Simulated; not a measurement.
# Sm3H2: one candidate of a structure search, part 2 of 3

Aim: relax a trial structure of Sm3H2 and see where it ends.

DFT PBE, scalar-relativistic, plane waves, PAW; 4f electrons in the core of a trivalent norm-conserving potential.

## Step 3: Rough relaxation on the coarse mesh

input.yaml

```yaml
crystal:
  lattice:
    - [4.40976623, 0.0, 0.0]
    - [-2.20488312, 3.81896958, 0.0]
    - [0.0, 0.0, 5.32907455]
  atoms:
    - { symbol: Sm, position: [0.66666667, 0.33333333, 0.35366103] }
    - { symbol: Sm, position: [0.33333333, 0.66666667, 0.64633897] }
    - { symbol: Sm, position: [0.0, 0.0, 0.0] }
    - { symbol: H, position: [0.66666667, 0.33333333, 0.85905623] }
    - { symbol: H, position: [0.33333333, 0.66666667, 0.14094377] }
basis:
  ecutwfc: 690
kpoints:
  mp_grid: { grid: [6, 6, 4] }
hamiltonian:
  xc: pbe
  pseudopotentials:
    kind: paw
    paw: { Sm: "pseudopotentials/pbe/nc/lanthanide_3plus/Sm.nc.paw" }
scf:
  occupations: { method: gaussian, width: 0.1 }
  lower_state_search: "off"
output:
  forces: true
  stress: true
  eigenvalues: true
relax:
  adjacent_minimum: "off"
  f_tol: 0.04
  max_steps: 70
  cell: { stress_tol: 0.4 }
```

Started as:

```console
$ dft run input.yaml --threads 1 --pin off --max-ram 2560MiB --backend cpu --events-out ev --progress --plain --runs-dir out
```

Log:

```text
Warning: RAYON_NUM_THREADS=1 ignored (pool sized by the plan → 1); use --threads N
Sm: read from a norm-conserving record beside PAW files; such a site has no one-centre terms, and under a hybrid no exact exchange with its core (scaled_semilocal), whatever hamiltonian.pseudopotentials.frozen_core_exchange says
Engine: dft, aarch64-unknown-linux-gnu
Pseudopotentials: kind: paw
Pseudopotential: Sm, nc, valence charge 11, recommended cutoff 680.284656 eV (normal), <dir>
Pseudopotential: H, paw, valence charge 1, recommended cutoff 420 eV (normal), H.paw
Functional definition: PBE
  parameter kappa = 0.804
  parameter beta = 0.06672455060314922
  exchange = pbe_x(kappa = kappa, mu = beta*pi^2/3)
  correlation = pbe_c(beta = beta)
Crystal: 5 atoms, lattice volume = 89.746 Å³
Basis set: ecut = 690 eV, 3683 PW (Γ), exchange–correlation on 80×80×96 points (8 copies of the dense FFT grid, shifted against one another)
Bands: 23, of which v1, the nominal top of the filled ones, is band 18 counted from 1 (17 counted from 0)
Symmetry: 12 space group operations
Space group: P-3m1 (ITA 164), of the structure as read, at distance tolerance 4.5e-5 Å
k-points: 24 of 144
Non-local potential: Sm, projectors of the file, l = 0: 2, l = 1: 2, l = 2: 2, l = 3: 1
Non-local potential: H, projectors of the file, l = 0: 2, l = 1: 1
PAW form: soft (Blöchl's): semilocal exchange-correlation on the pseudo side does not see the compensation charge
PAW one-centre angular grid: H, 110 points (default); XC on 64 Gauss nodes
Initial density: superposition of atomic densities (chi_scale 0.1, normalization cell, long waves kept (reshape's long-wave potential 0.02 eV rms))
Initial wavefunctions: pseudopotential atomic-orbital guess
Functional: x = pbe(κ = 0.804, μ = 0.2195149727645171), c = pbe(β = 0.06672455060314922)
SCF iter   1: F=—  HF=-3300.941011 eV  |F-HF|=—  |Δ(HF+E_count)|=         —  Δρ=2.52e-2  dr2=8.37e-1  ethr=3.10e-3  ⟨swp⟩=7.3  Hψ=2573  notcnv=0
preconditioner: auto → Kerker (q_TF=auto, 2.332 Å⁻¹)  [metal: Δε(μ)=0.018 eV  Ē_g=4.026 eV  σ=0.100 eV  W_gap=0.10  n_scr=20 (ndim 8)  ℏωp=13.0 eV  f_vac=0.000  D(μ)=5.19/eV (n_scr^D=52)]
SCF iter   2: F=—  HF=-3300.801359 eV  |F-HF|=—  |Δ(HF+E_count)|=   1.40e-1  Δρ=1.41e-2  dr2=2.45e-1  ethr=2.39e-3  ⟨swp⟩=1.2  Hψ=750  notcnv=0
SCF iter   3: F=—  HF=-3300.755078 eV  |F-HF|=—  |Δ(HF+E_count)|=   4.63e-2  Δρ=2.35e-3  dr2=6.61e-3  ethr=7.00e-4  ⟨swp⟩=3.1  Hψ=1065  notcnv=0  defer=13
SCF iter   4: F=—  HF=-3300.754253 eV  |F-HF|=—  |Δ(HF+E_count)|=   8.24e-4  Δρ=7.24e-4  dr2=1.01e-3  ethr=1.89e-5  ⟨swp⟩=2.9  Hψ=970  notcnv=0  defer=13
SCF iter   5: F=—  HF=-3300.754092 eV  |F-HF|=—  |Δ(HF+E_count)|=   1.61e-4  Δρ=1.52e-4  dr2=4.02e-5  ethr=2.90e-6  ⟨swp⟩=2.2  Hψ=819  notcnv=0  defer=13
SCF iter   6: F=—  HF=-3300.754156 eV  |F-HF|=—  |Δ(HF+E_count)|=   6.37e-5  Δρ=3.54e-5  dr2=1.81e-6  ethr=1.15e-7  ⟨swp⟩=2.7  Hψ=934  notcnv=0  defer=13
SCF iter   7: F=-3300.754156 eV  HF=-3300.754156 eV  |F-HF|=1.28e-8  |Δ(HF+E_count)|=   2.38e-8  Δρ=6.73e-6  dr2=5.94e-8  ethr=2.86e-10  ⟨swp⟩=9.3  Hψ=3452  notcnv=0
SCF 1 converged in 7 iterations: F = -3300.754156 eV  dr2 = 5.94e-8
relax step   1: F+E_penalty+E_count = -3300.75415565 eV  Δ(F+E_penalty+E_count) = +0.000e0 eV  max|allowed force component| = 5.474e-1 eV/Å  Δτ_max = 0.0000 Å  P = +5.106 GPa  Ω = 89.746 Å³  (7 SCF iters, dr2 threshold 1.00e-7 eV, accepted)
Crystal: 5 atoms, lattice volume = 100.603 Å³
Basis set: ecut = 690 eV, 4139 PW (Γ), exchange–correlation on 80×80×96 points (8 copies of the dense FFT grid, shifted against one another)
Initial density: handed on by an earlier stage of this run
Initial wavefunctions: those handed on with the density
iter 1 solved again at ethr=1.18e-3 eV; its pass at ethr=3.10e-3 eV (dr2=4.12e-1 eV) is discarded
SCF iter   1: F=—  HF=-3301.097101 eV  |F-HF|=—  |Δ(HF+E_count)|=         —  Δρ=1.08e-2  dr2=4.14e-1  ethr=1.18e-3  ⟨swp⟩=1.0  Hψ=4156  notcnv=0
preconditioner: auto → Kerker (q_TF=auto, 2.288 Å⁻¹)  [metal: Δε(μ)=0.012 eV  Ē_g=3.671 eV  σ=0.100 eV  W_gap=0.07  n_scr=20 (ndim 8)  ℏωp=12.3 eV  f_vac=0.000  D(μ)=5.15/eV (n_scr^D=52)]
SCF iter   2: F=—  HF=-3301.042228 eV  |F-HF|=—  |Δ(HF+E_count)|=   5.49e-2  Δρ=5.90e-3  dr2=1.16e-1  ethr=1.18e-3  ⟨swp⟩=1.4  Hψ=590  notcnv=0
SCF iter   3: F=—  HF=-3301.021844 eV  |F-HF|=—  |Δ(HF+E_count)|=   2.04e-2  Δρ=1.21e-3  dr2=3.19e-3  ethr=3.33e-4  ⟨swp⟩=2.4  Hψ=988  notcnv=0
SCF iter   4: F=—  HF=-3301.021386 eV  |F-HF|=—  |Δ(HF+E_count)|=   4.58e-4  Δρ=3.17e-4  dr2=2.40e-4  ethr=9.12e-6  ⟨swp⟩=2.3  Hψ=921  notcnv=0  defer=1
SCF iter   5: F=—  HF=-3301.021425 eV  |F-HF|=—  |Δ(HF+E_count)|=   3.94e-5  Δρ=8.20e-5  dr2=1.10e-5  ethr=6.86e-7  ⟨swp⟩=2.1  Hψ=855  notcnv=0  defer=1
SCF iter   6: F=—  HF=-3301.021425 eV  |F-HF|=—  |Δ(HF+E_count)|=   5.93e-7  Δρ=2.16e-5  dr2=7.42e-7  ethr=3.16e-8  ⟨swp⟩=2.1  Hψ=917  notcnv=0  defer=1
SCF iter   7: F=-3301.021425 eV  HF=-3301.021425 eV  |F-HF|=1.35e-8  |Δ(HF+E_count)|=   8.48e-8  Δρ=4.79e-6  dr2=2.67e-8  ethr=1.43e-9  ⟨swp⟩=8.5  Hψ=3057  notcnv=0
SCF 2 converged in 7 iterations: F = -3301.021425 eV  dr2 = 2.67e-8
relax step   2: F+E_penalty+E_count = -3301.02142468 eV  Δ(F+E_penalty+E_count) = -2.673e-1 eV  max|allowed force component| = 1.031e-1 eV/Å  Δτ_max = 0.1211 Å  P = -0.381 GPa  Ω = 100.603 Å³  energy of the carried Pulay correction = -2.223e-4 eV  (7 SCF iters, dr2 threshold 5.00e-7 eV, accepted)
Crystal: 5 atoms, lattice volume = 100.422 Å³
Basis set: ecut = 690 eV, 4073 PW (Γ), exchange–correlation on 80×80×96 points (8 copies of the dense FFT grid, shifted against one another)
iter 1 solved again at ethr=3.31e-5 eV; its pass at ethr=3.10e-3 eV (dr2=1.16e-2 eV) is discarded
SCF iter   1: F=—  HF=-3301.067405 eV  |F-HF|=—  |Δ(HF+E_count)|=         —  Δρ=2.10e-3  dr2=1.17e-2  ethr=3.31e-5  ⟨swp⟩=2.8  Hψ=4220  notcnv=0
preconditioner: auto → Kerker (q_TF=auto, 2.289 Å⁻¹)  [metal: Δε(μ)=0.009 eV  Ē_g=3.686 eV  σ=0.100 eV  W_gap=0.05  n_scr=20 (ndim 8)  ℏωp=12.3 eV  f_vac=0.000  D(μ)=5.43/eV (n_scr^D=58)]
SCF iter   2: F=—  HF=-3301.065913 eV  |F-HF|=—  |Δ(HF+E_count)|=   1.49e-3  Δρ=1.14e-3  dr2=3.56e-3  ethr=3.31e-5  ⟨swp⟩=1.4  Hψ=567  notcnv=0
SCF iter   3: F=—  HF=-3301.065268 eV  |F-HF|=—  |Δ(HF+E_count)|=   6.45e-4  Δρ=2.11e-4  dr2=1.05e-4  ethr=1.02e-5  ⟨swp⟩=2.0  Hψ=694  notcnv=0
SCF iter   4: F=—  HF=-3301.065331 eV  |F-HF|=—  |Δ(HF+E_count)|=   6.28e-5  Δρ=4.16e-5  dr2=2.27e-6  ethr=2.99e-7  ⟨swp⟩=2.2  Hψ=928  notcnv=0
SCF iter   5: F=-3301.065331 eV  HF=-3301.065331 eV  |F-HF|=3.77e-8  |Δ(HF+E_count)|=   4.28e-8  Δρ=1.16e-5  dr2=1.97e-7  ethr=1.43e-9  ⟨swp⟩=8.9  Hψ=3249  notcnv=0
SCF 3 converged in 5 iterations: F = -3301.065331 eV  dr2 = 1.97e-7
relax step   3: F+E_penalty+E_count = -3301.06533062 eV  Δ(F+E_penalty+E_count) = -4.391e-2 eV  max|allowed force component| = 8.405e-2 eV/Å  Δτ_max = 0.0262 Å  P = -0.269 GPa  Ω = 100.422 Å³  energy of the carried Pulay correction = -2.188e-4 eV  (5 SCF iters, dr2 threshold 5.00e-7 eV, accepted)
[... from here on, the SCF cycles and remarks between the steps are left out ...]
relax step   4: F+E_penalty+E_count = -3301.11332943 eV  Δ(F+E_penalty+E_count) = -4.800e-2 eV  max|allowed force component| = 9.140e-2 eV/Å  Δτ_max = 0.0093 Å  P = -0.234 GPa  Ω = 100.361 Å³  energy of the carried Pulay correction = -2.176e-4 eV  (5 SCF iters, dr2 threshold 5.00e-7 eV, accepted)
relax step   5: F+E_penalty+E_count = -3301.24510114 eV  Δ(F+E_penalty+E_count) = -1.318e-1 eV  max|allowed force component| = 6.959e-2 eV/Å  Δτ_max = 0.0263 Å  P = +0.342 GPa  Ω = 99.279 Å³  energy of the carried Pulay correction = -1.965e-4 eV  (5 SCF iters, dr2 threshold 5.00e-7 eV, accepted)
relax step   6: F+E_penalty+E_count = -3301.30998006 eV  Δ(F+E_penalty+E_count) = -6.488e-2 eV  max|allowed force component| = 8.176e-2 eV/Å  Δτ_max = 0.0132 Å  P = -0.285 GPa  Ω = 100.852 Å³  energy of the carried Pulay correction = -2.271e-4 eV  (5 SCF iters, dr2 threshold 5.00e-7 eV, accepted)
relax step   7: F+E_penalty+E_count = -3301.44532273 eV  Δ(F+E_penalty+E_count) = -1.353e-1 eV  max|allowed force component| = 6.585e-2 eV/Å  Δτ_max = 0.0288 Å  P = +0.069 GPa  Ω = 101.194 Å³  energy of the carried Pulay correction = -2.336e-4 eV  (5 SCF iters, dr2 threshold 5.00e-7 eV, accepted)
relax step   8: F+E_penalty+E_count = -3301.51870956 eV  Δ(F+E_penalty+E_count) = -7.339e-2 eV  max|allowed force component| = 2.719e-1 eV/Å  Δτ_max = 0.1272 Å  P = +0.026 GPa  Ω = 104.322 Å³  energy of the carried Pulay correction = -2.927e-4 eV  (7 SCF iters, dr2 threshold 5.00e-7 eV, accepted)
relax step   9: F+E_penalty+E_count = -3301.51889155 eV  Δ(F+E_penalty+E_count) = -1.820e-4 eV  max|allowed force component| = 5.992e-1 eV/Å  Δτ_max = 0.1938 Å  P = -1.163 GPa  Ω = 108.055 Å³  energy of the carried Pulay correction = -3.608e-4 eV  (6 SCF iters, dr2 threshold 5.00e-7 eV, accepted)
relax step  10: F+E_penalty+E_count = -3301.57031504 eV  Δ(F+E_penalty+E_count) = -5.142e-2 eV  max|allowed force component| = 2.141e-1 eV/Å  Δτ_max = 0.1942 Å  P = -2.009 GPa  Ω = 109.228 Å³  energy of the carried Pulay correction = -3.817e-4 eV  (6 SCF iters, dr2 threshold 5.00e-7 eV, accepted)
relax step  11: F+E_penalty+E_count = -3301.59445703 eV  Δ(F+E_penalty+E_count) = -2.414e-2 eV  max|allowed force component| = 1.504e-1 eV/Å  Δτ_max = 0.0587 Å  P = -1.534 GPa  Ω = 107.697 Å³  energy of the carried Pulay correction = -3.544e-4 eV  (6 SCF iters, dr2 threshold 5.00e-7 eV, accepted)
relax step  12: F+E_penalty+E_count = -3301.62780380 eV  Δ(F+E_penalty+E_count) = -3.335e-2 eV  max|allowed force component| = 1.828e-1 eV/Å  Δτ_max = 0.0386 Å  P = -0.256 GPa  Ω = 103.299 Å³  energy of the carried Pulay correction = -2.736e-4 eV  (7 SCF iters, dr2 threshold 5.00e-7 eV, accepted)
relax step  13: F+E_penalty+E_count = -3301.59920431 eV  Δ(F+E_penalty+E_count) = +2.860e-2 eV  max|allowed force component| = 4.729e-1 eV/Å  Δτ_max = 0.1960 Å  P = +1.593 GPa  Ω = 99.644 Å³  energy of the carried Pulay correction = -2.036e-4 eV  (6 SCF iters, dr2 threshold 5.00e-7 eV, rejected (line search))
relax step  14: F+E_penalty+E_count = -3301.63990366 eV  Δ(F+E_penalty+E_count) = -1.210e-2 eV  max|allowed force component| = 8.263e-2 eV/Å  Δτ_max = 0.0543 Å  P = -0.100 GPa  Ω = 102.654 Å³  energy of the carried Pulay correction = -2.615e-4 eV  (7 SCF iters, accepted)
relax step  15: F+E_penalty+E_count = -3301.63226749 eV  Δ(F+E_penalty+E_count) = +7.636e-3 eV  max|allowed force component| = 2.146e-1 eV/Å  Δτ_max = 0.0974 Å  P = +0.420 GPa  Ω = 101.311 Å³  energy of the carried Pulay correction = -2.359e-4 eV  (6 SCF iters, dr2 threshold 4.27e-7 eV, rejected (line search))
relax step  16: F+E_penalty+E_count = -3301.64281375 eV  Δ(F+E_penalty+E_count) = -2.910e-3 eV  max|allowed force component| = 1.770e-2 eV/Å  Δτ_max = 0.0297 Å  P = -0.025 GPa  Ω = 102.252 Å³  energy of the carried Pulay correction = -2.538e-4 eV  (7 SCF iters, accepted)
relax step  17: F+E_penalty+E_count = -3301.69401979 eV  Δ(F+E_penalty+E_count) = -5.121e-2 eV  max|allowed force component| = 1.636e-2 eV/Å  Δτ_max = 0.0000 Å  P = +0.724 GPa  Ω = 102.252 Å³  stress off target by 1.07e0 GPa  SCF on the basis re-selected at this cell (its energy is not comparable with the rows above)  (5 SCF iters)
relax step  18: F+E_penalty+E_count = -3301.70565923 eV  Δ(F+E_penalty+E_count) = -1.164e-2 eV  max|allowed force component| = 3.949e-2 eV/Å  Δτ_max = 0.0031 Å  P = +0.589 GPa  Ω = 103.573 Å³  energy of the carried Pulay correction = -2.714e-5 eV  (5 SCF iters, dr2 threshold 5.00e-7 eV, accepted)
relax step  19: F+E_penalty+E_count = -3301.71637648 eV  Δ(F+E_penalty+E_count) = -1.072e-2 eV  max|allowed force component| = 1.301e-1 eV/Å  Δτ_max = 0.0258 Å  P = +0.276 GPa  Ω = 105.896 Å³  energy of the carried Pulay correction = -9.585e-5 eV  (6 SCF iters, dr2 threshold 5.00e-7 eV, accepted)
relax step  20: F+E_penalty+E_count = -3301.72622142 eV  Δ(F+E_penalty+E_count) = -9.845e-3 eV  max|allowed force component| = 7.550e-2 eV/Å  Δτ_max = 0.0074 Å  P = +0.122 GPa  Ω = 108.202 Å³  energy of the carried Pulay correction = -1.959e-4 eV  (6 SCF iters, dr2 threshold 5.00e-7 eV, accepted)
relax step  21: F+E_penalty+E_count = -3301.72525198 eV  Δ(F+E_penalty+E_count) = +9.694e-4 eV  max|allowed force component| = 3.321e-2 eV/Å  Δτ_max = 0.0154 Å  P = -0.009 GPa  Ω = 110.396 Å³  energy of the carried Pulay correction = -2.956e-4 eV  (6 SCF iters, dr2 threshold 3.56e-7 eV, rejected (line search))
relax step  22: F+E_penalty+E_count = -3301.72566072 eV  Δ(F+E_penalty+E_count) = +5.607e-4 eV  max|allowed force component| = 7.407e-2 eV/Å  Δτ_max = 0.0192 Å  P = -0.426 GPa  Ω = 110.137 Å³  energy of the carried Pulay correction = -2.856e-4 eV  (7 SCF iters, rejected (line search))
relax step  23: F+E_penalty+E_count = -3301.72778964 eV  Δ(F+E_penalty+E_count) = -1.568e-3 eV  max|allowed force component| = 2.241e-2 eV/Å  Δτ_max = 0.0153 Å  P = +0.171 GPa  Ω = 108.626 Å³  energy of the carried Pulay correction = -2.152e-4 eV  (7 SCF iters, accepted)
Basis set: ecut = 690 eV, 4453 PW (Γ), exchange–correlation on 96×96×80 points (8 copies of the dense FFT grid, shifted against one another)
iter 1 solved again at ethr=4.78e-8 eV; its pass at ethr=3.10e-3 eV (dr2=1.67e-5 eV) is discarded
SCF iter   1: F=—  HF=-3301.728644 eV  |F-HF|=—  |Δ(HF+E_count)|=         —  Δρ=8.21e-5  dr2=4.43e-7  ethr=4.78e-8  ⟨swp⟩=5.2  Hψ=4816  notcnv=0
preconditioner: auto → Kerker (q_TF=auto, 2.259 Å⁻¹)  [metal: Δε(μ)=0.038 eV  Ē_g=3.308 eV  σ=0.100 eV  W_gap=0.21  n_scr=20 (ndim 8)  ℏωp=11.8 eV  f_vac=0.000  D(μ)=4.81/eV (n_scr^D=44)]
SCF iter   2: F=—  HF=-3301.728652 eV  |F-HF|=—  |Δ(HF+E_count)|=   7.63e-6  Δρ=4.28e-5  dr2=1.20e-7  ethr=1.27e-9  ⟨swp⟩=2.8  Hψ=1042  notcnv=0
SCF iter   3: F=-3301.728654 eV  HF=-3301.728654 eV  |F-HF|=3.52e-10  |Δ(HF+E_count)|=   1.81e-6  Δρ=8.12e-7  dr2=2.45e-10  ethr=9.14e-12  ⟨swp⟩=6.7  Hψ=3317  notcnv=0
SCF 24 converged in 3 iterations: F = -3301.728654 eV  dr2 = 2.45e-10
relax step  24: F+E_penalty+E_count = -3301.72865378 eV  Δ(F+E_penalty+E_count) = -8.641e-4 eV  max|allowed force component| = 2.240e-2 eV/Å  Δτ_max = 0.0000 Å  P = +0.194 GPa  Ω = 108.626 Å³  stress off target by 2.09e-1 GPa  SCF on the basis re-selected at this cell (its energy is not comparable with the rows above)  (3 SCF iters)
basis re-selected at this cell: Δ(F+E_penalty+E_count) = -8.641e-4 eV, ΔP = +0.023 GPa vs the last step (what re-selecting the basis moved, of the pressure what is left beyond the Pulay correction that the steps carried, after the strain that the cell walked since its last selection, with what the two solves' SCF thresholds leave and, on support functions, any second-order correction that the steps lacked; it is no measure of the basis error at this ecutwfc). The dense FFT grid was sized anew with the basis: this SCF ran on 48×48×40 points, the steps before it on 45×45×40, so part of this shift can come from that change (see relax.cell in the input reference). This SCF's stress stands 2.09e-1 GPa from its target on what of the cell is left free (relax.cell.stress_tol is 4.00e-1 GPa) and its largest allowed force component is 2.24e-2 eV/Å (relax.f_tol is 4.00e-2 eV/Å): within both
SCF converged after 3 iterations
Free energy (F): -3301.728654 eV
Harris-Foulkes:  -3301.728654 eV  (|F-HF|=3.52e-10)
Internal energy: -3301.704588 eV  (E = F + TS)
E sigma→0 (E₀):  -3301.716621 eV
Entropy (-TS):   -0.024066 eV (-4.813 meV/atom)
Fermi energy:    9.928416 eV
--- Per-component energies (eV) ---
  E_band       = -293.490082
  E_kinetic    = 807.683300
  E_local      = -1476.901024  (includes V_loc(G=0)·N_el)
  E_nonlocal   = 101.445071
  E_hartree    = 429.717688
  E_xc         = -832.967198
  E_vxc        = -583.946057  (∫ρ·V_xc dr)
  E_paw        = -0.974143  (= ΣΔE_a)
  E_vpaw       = -1.206793  (= ΣTr[D̂ρ^β])
  E_aug_tail   = 0.000011  (compensation charges beyond the density's cutoff)
  E_ewald      = -2329.708292
  E_smearing   = -0.024066  (= −TS)
  E_closure    = -0.000000  (closes the sum)
  Σ components = -3301.728654   (vs F -3301.728654, Δ=0.00e0)
--- Forces (eV/Å), atoms counted from 1 ---
  atom   1  Sm     0.00000000     0.00000000    -0.01407933
  atom   2  Sm    -0.00000000    -0.00000000     0.01407933
  atom   3  Sm     0.00000000    -0.00000000     0.00000000
  atom   4  H     -0.00000000    -0.00000000     0.02240232
  atom   5  H      0.00000000     0.00000000    -0.02240232
  max |Σ_I F_I| component: 3.47e-18 eV/Å
--- Stress (GPa, compression-positive) ---
        0.208851      -0.000000       0.000000
       -0.000000       0.208851      -0.000000
        0.000000      -0.000000       0.163252
  P = ⅓ Tr σ = 0.1937 GPa (1.937 kbar)
--- Band table (eV; the first three rows and the last of 24) ---
  k-point 0: bands = ["-31.7950", "-31.0356", "-30.8015", "-11.2275", "-11.2275", "-11.0247", "-10.9528", "-10.9528", "-10.3602", "-10.1826", "-9.9556", "-9.9556", "3.7132", "5.8643", "7.2841", "10.2420", "10.2420", "10.2730", "10.2730", "10.8103", "10.8103", "11.8421", "11.8421"]
  k-point 1: bands = ["-31.7928", "-31.0339", "-30.7991", "-11.2177", "-11.2177", "-11.0493", "-10.9368", "-10.9368", "-10.4871", "-10.2626", "-9.9710", "-9.9710", "4.6012", "6.7921", "7.8084", "9.0020", "9.0020", "9.8258", "9.8258", "11.1703", "11.1703", "12.6843", "12.9950"]
  k-point 2: bands = ["-31.7905", "-31.0322", "-30.7967", "-11.2079", "-11.2079", "-11.0685", "-10.9201", "-10.9201", "-10.6137", "-10.3417", "-9.9872", "-9.9872", "5.8934", "7.6575", "8.4450", "8.4450", "8.6893", "9.4121", "9.4121", "11.2117", "11.2117", "13.1217", "13.2239"]
  k-point 23: bands = ["-31.7900", "-30.9160", "-30.9160", "-11.3017", "-11.2517", "-11.2517", "-10.8303", "-10.5629", "-10.5629", "-10.3239", "-10.3239", "-9.8271", "6.9455", "6.9455", "8.1137", "9.0753", "9.2887", "9.2887", "10.6667", "10.6667", "11.3567", "11.3567", "12.4438"]
--- Relaxed structure (22 steps of the walk, 18 accepted, 2 SCFs on fresh bases) ---
  F+E_penalty+E_count = -3301.72865378 eV   max|allowed force component| = 2.240e-2 eV/Å   (the final SCF, on the basis selected at the relaxed cell)
  cell:  # Å, volume = 108.6260 Å³
    - [5.394994691076964, 3.531708509546246e-9, -1.0686044595196431e-32]
    - [-2.697497348597031, 4.672202453988977, 1.8384027218833996e-33]
    - [-1.29137748596239e-32, -4.890423615478873e-33, 4.309441746886503]
  atoms:
    - { symbol: Sm, position: [0.6666666666666666, 0.3333333333333333, 0.4449815009836408] }
    - { symbol: Sm, position: [0.33333333333333326, 0.6666666666666665, 0.5550184990163592] }
    - { symbol: Sm, position: [2.4174848462799282e-34, 7.732694680322604e-35, -1.9205714636255486e-18] }
    - { symbol: H, position: [0.6666666666666666, 0.3333333333333333, 0.94147401732734] }
    - { symbol: H, position: [0.33333333333333326, 0.6666666666666665, 0.05852598267265991] }
```

It took 2.7 min on 1 thread of Arm Neoverse V1, shared host; peak memory 0.42 GiB.

The steps of the relaxation:

```csv
step,E - E(step 1) (eV/cell),largest force component (eV/Å),pressure (GPa),volume (Å³)
1,0.0000,0.5474,5.11,89.75
2,-0.2673,0.1031,-0.38,100.60
3,-0.3112,0.0840,-0.27,100.42
4,-0.3592,0.0914,-0.23,100.36
5,-0.4909,0.0696,0.34,99.28
6,-0.5558,0.0818,-0.28,100.85
7,-0.6912,0.0659,0.07,101.19
8,-0.7646,0.2719,0.03,104.32
9,-0.7647,0.5992,-1.16,108.05
10,-0.8162,0.2141,-2.01,109.23
11,-0.8403,0.1504,-1.53,107.70
12,-0.8736,0.1828,-0.26,103.30
13,-0.8450,0.4729,1.59,99.64
14,-0.8857,0.0826,-0.10,102.65
15,-0.8781,0.2146,0.42,101.31
16,-0.8887,0.0177,-0.03,102.25
17,-0.9399,0.0164,0.72,102.25
18,-0.9515,0.0395,0.59,103.57
19,-0.9622,0.1301,0.28,105.90
20,-0.9721,0.0755,0.12,108.20
21,-0.9711,0.0332,-0.01,110.40
22,-0.9715,0.0741,-0.43,110.14
23,-0.9736,0.0224,0.17,108.63
24,-0.9745,0.0224,0.19,108.63
```

Step 1 is the start. Steps 17, 24 each repeat the geometry before them on a plane-wave basis chosen anew, so the energy can jump there without any move. Steps 13, 15, 21, 22 were tried and not accepted.

|  | before | after | change |
| --- | --- | --- | --- |
| a (Å) | 4.410 | 5.395 | +22.3 % |
| b (Å) | 4.410 | 5.395 | +22.3 % |
| c (Å) | 5.329 | 4.309 | -19.1 % |
| volume (Å³/atom) | 17.95 | 21.73 | +21.0 % |
| shortest distance (Å) | 2.636 | 2.140 | -18.8 % |
| space group (0.01 Å) | P-3m1 | P-3m1 | same |


Forces and stress were held to the start's 12 operations: a distortion of lower symmetry was not tested.

(Continued in part 3 of 3.)
